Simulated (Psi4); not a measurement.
# SiHCl3 (trichlorosilane) at HF/3-21G

Aim: the vertical singlet–triplet gap of SiHCl3 (trichlorosilane) at HF/3-21G, from 2 runs. 

The results are computed with Psi4 1.11.

5 further runs of the same task are left out: 4 that didn't finish, 1 set aside as unsound or not needed. Runs told in other sessions of the task aren't counted.

**The experiment to reproduce.**

From NIST CCCBDB, for the gas: dipole moment 0.86 D.

The runs below are set against these values where they give the same quantity.

### Step 1. Starting point

SiHCl3 has 5 atoms, charge 0, and is taken as a singlet. SMILES: `Cl[SiH](Cl)Cl`. Geometry: relaxed at PBE0-D4/def2-TZVP.

Bond lengths: Cl1–Si2 2.030 Å, Si2–Cl3 2.030 Å, Si2–Cl4 2.030 Å, Si2–H5 1.469 Å. Angles: Cl1–Si2–Cl3 109.5°, Cl1–Si2–Cl4 109.5°, Cl3–Si2–Cl4 109.5°, Cl1–Si2–H5 109.5°, Cl3–Si2–H5 109.4°, Cl4–Si2–H5 109.4°.

### Step 2. Energy and gradient at HF/3-21G

Input file cl3hsi.xyz:

```xyz
5
Cl3HSi
Cl     1.690930    -0.571430     0.891880
Si    -0.081300    -0.012690     0.075440
Cl     0.017700     1.933700    -0.491290
Cl    -0.476020    -1.170520    -1.544190
H     -1.151310    -0.179060     1.068150
```

Input file run_ase.py:

```python
import numpy as np
from ase.calculators.psi4 import Psi4
from ase.io import read

a = read('cl3hsi.xyz')
calc = Psi4(atoms=a, method='scf', basis='3-21G', memory='2200MB', num_threads=1, charge=0, multiplicity=1, label='psi4-calc', reference='rhf')
calc.psi4.set_options({'puream': True, 'e_convergence': 1e-09, 'd_convergence': 1e-08, 'scf_type': 'pk'})
a.calc = calc

forces = a.get_forces()
print(f'energy: {a.get_potential_energy():.6f} eV')
print('forces / eV A^-1')
print(np.round(forces, 5))
```

Run with:

```console
$ python run_ase.py
```

psi4-calc.dat:

```text
[...]
  Running in c1 symmetry.
[...]
  Nuclear repulsion =  338.990847764318517
[...]
  Multiplicity = 1
[...]
  Nalpha       = 33
  Nbeta        = 33
[...]
    Number of basis functions: 54
[...]
   @RHF iter   1: -1659.91692627966563    1.25045e-01   4.76706e-03 ADIIS/DIIS
[...]
   @RHF iter   9: -1659.97071605120982   -6.82121e-12   8.23120e-09 DIIS
[...]
    Orbital Energies [Eh]
    ---------------------
    Doubly Occupied:
       1A   -104.142796     2A   -104.142589     3A   -104.142584
       4A    -68.465196     5A    -10.539969     6A    -10.539235
       7A    -10.539231     8A     -8.002640     9A     -8.002636
      10A     -8.002460    11A     -7.998322    12A     -7.998264
      13A     -7.998264    14A     -7.998230    15A     -7.997993
      16A     -7.997993    17A     -6.277787    18A     -4.373563
      19A     -4.373563    20A     -4.371124    21A     -1.197668
      22A     -1.142541    23A     -1.142540    24A     -0.762684
      25A     -0.620715    26A     -0.595081    27A     -0.595079
      28A     -0.519657    29A     -0.519656    30A     -0.498051
      31A     -0.498049    32A     -0.489749    33A     -0.488302
[...]
  @RHF Final Energy: -1659.97071605120982
   => Energetics <=
    Nuclear Repulsion Energy =            338.9908477643185165
    One-Electron Energy =               -2971.9747119794392347
    Two-Electron Energy =                 973.0131481639108415
    Total Energy =                      -1659.9707160512098199
[...]
 Multipole Moments:
 ------------------------------------------------------------------------------------
     Multipole            Electronic (a.u.)      Nuclear  (a.u.)        Total (a.u.)
 ------------------------------------------------------------------------------------
 L = 1.  Multiply by 2.5417464519 to convert [e a0] to [Debye]
 Dipole X            :          1.0842496           -1.6800177           -0.5957681
 Dipole Y            :          0.1685028           -0.2613269           -0.0928241
 Dipole Z            :         -1.0058912            1.5586836            0.5527924
 Magnitude           :                                                    0.8180069
[...]
  -Total Gradient:
     Atom            X                  Y                   Z
    ------   -----------------  -----------------  -----------------
       1       -0.040723319367     0.013224083532    -0.019885263417
       2        0.034855775998     0.005431771457    -0.032339155252
       3       -0.001514745307    -0.045512555690     0.012540019252
       4        0.010059196045     0.027263166578     0.037203629853
       5       -0.002676907351    -0.000406465852     0.002480769579
[...]
```

On the terminal:

```text
energy: -45170.103944 eV
forces / eV A^-1
[[ 2.09408 -0.68001  1.02254]
 [-1.79236 -0.27931  1.66295]
 [ 0.07789  2.34035 -0.64483]
 [-0.51726 -1.40193 -1.91309]
 [ 0.13765  0.0209  -0.12757]]
```

Wall time 1.4 s (1 thread of AMD EPYC 9R45 (Zen 5), shared host); peak memory 0.2 GiB.

### Step 3. The triplet: the energy at UHF/3-21G

Input file calc.py:

```python
import psi4

psi4.set_memory(2200000000)
psi4.set_num_threads(1)
psi4.set_output_file('run.log', False)

mol = psi4.geometry("""
0 3
Cl     1.690930    -0.571430     0.891880
Si    -0.081300    -0.012690     0.075440
Cl     0.017700     1.933700    -0.491290
Cl    -0.476020    -1.170520    -1.544190
H     -1.151310    -0.179060     1.068150
symmetry c1
""")

psi4.set_options({
    'basis': '3-21G',
    'reference': 'uhf',
    'puream': True,
    'e_convergence': 1e-09,
    'd_convergence': 1e-08,
    'scf_type': 'pk',
    'maxiter': 100,
})

e_tot, wfn = psi4.energy('scf', return_wfn=True)
print(f'total energy {e_tot:.8f} hartree = {e_tot * 27.211386:.5f} eV')
```

Run with:

```console
$ python calc.py
```

run.log:

```text
[...]
  Running in c1 symmetry.
[...]
  Nuclear repulsion =  338.990847764318517
[...]
  Multiplicity = 3
[...]
  Nalpha       = 34
  Nbeta        = 32
[...]
    Number of basis functions: 54
[...]
   @UHF iter   1: -1659.58068569617194    4.61285e-01   4.63678e-03 DIIS/ADIIS
[...]
   @UHF iter  33: -1659.64323627860040    1.13687e-12   7.43300e-09 DIIS
[...]
   @S^2 Observed:                2.042088621E+00
[...]
    Orbital Energies [Eh]
    ---------------------
    Alpha Occupied:
       1A   -104.134785     2A   -104.134582     3A   -104.134524
       4A    -68.393604     5A    -10.533217     6A    -10.532496
       7A    -10.532429     8A     -8.000172     9A     -8.000082
      10A     -8.000006    11A     -7.992927    12A     -7.992821
      13A     -7.992797    14A     -7.989271    15A     -7.989096
      16A     -7.989042    17A     -6.224506    18A     -4.308579
      19A     -4.307007    20A     -4.307007    21A     -1.202764
      22A     -1.153817    23A     -1.153751    24A     -0.819323
      25A     -0.666483    26A     -0.604716    27A     -0.604683
      28A     -0.530168    29A     -0.525853    30A     -0.525841
      31A     -0.507807    32A     -0.507788    33A     -0.486775
      34A     -0.169381
[...]
  @UHF Final Energy: -1659.64323627860040
   => Energetics <=
    Nuclear Repulsion Energy =            338.9908477643185165
    One-Electron Energy =               -2972.9194074928618647
    Two-Electron Energy =                 974.2853234499430073
    Total Energy =                      -1659.6432362786003978
  UHF NO Occupations:
  HONO-2 :   32  A 1.9902905
  HONO-1 :   33  A 1.0000000
  HONO-0 :   34  A 1.0000000
  LUNO+0 :   35  A 0.0097095
  LUNO+1 :   36  A 0.0050319
[...]
 Multipole Moments:
 ------------------------------------------------------------------------------------
     Multipole            Electronic (a.u.)      Nuclear  (a.u.)        Total (a.u.)
 ------------------------------------------------------------------------------------
 L = 1.  Multiply by 2.5417464519 to convert [e a0] to [Debye]
 Dipole X            :          0.7600164           -1.6800177           -0.9200012
 Dipole Y            :          0.1193312           -0.2613269           -0.1419957
 Dipole Z            :         -0.7053978            1.5586836            0.8532858
 Magnitude           :                                                    1.2627992
[...]
```

On the terminal:

```text
total energy -1659.64323628 hartree = -45161.19272 eV
```

It took 1.2 s on 1 thread of AMD EPYC 9R45 (Zen 5), shared host; peak memory 0.19 GiB.

### Step 4. Summary of results

Level: HF/3-21G.

| quantity | value |
| --- | --- |
| singlet: total energy | -1659.97072 Eh |
| singlet: dipole moment | 2.08 D |
| singlet: HOMO energy | -13.29 eV |
| singlet: LUMO energy | 2.95 eV |
| singlet: HOMO–LUMO gap | 16.24 eV |
| singlet: largest force on an atom | 2.461 eV/Å |
| triplet: total energy | -1659.64324 Eh |
| triplet: dipole moment | 3.21 D |
| triplet: HOMO energy (highest over α and β) | -4.61 eV |
| triplet: ⟨S²⟩ | 2.042 |
| vertical energy of the triplet above the singlet | 8.911 eV |

**Reading.** At this shape the triplet lies 8.91 eV (860 kJ/mol) above the singlet. The largest force (singlet) is 2.46 eV/Å: the shape isn't a stationary point for this species at this level. At HF/3-21G: Experiment gives 0.86 D for the dipole moment (NIST CCCBDB), so the computed value is 1.22 D (142 %) too high.
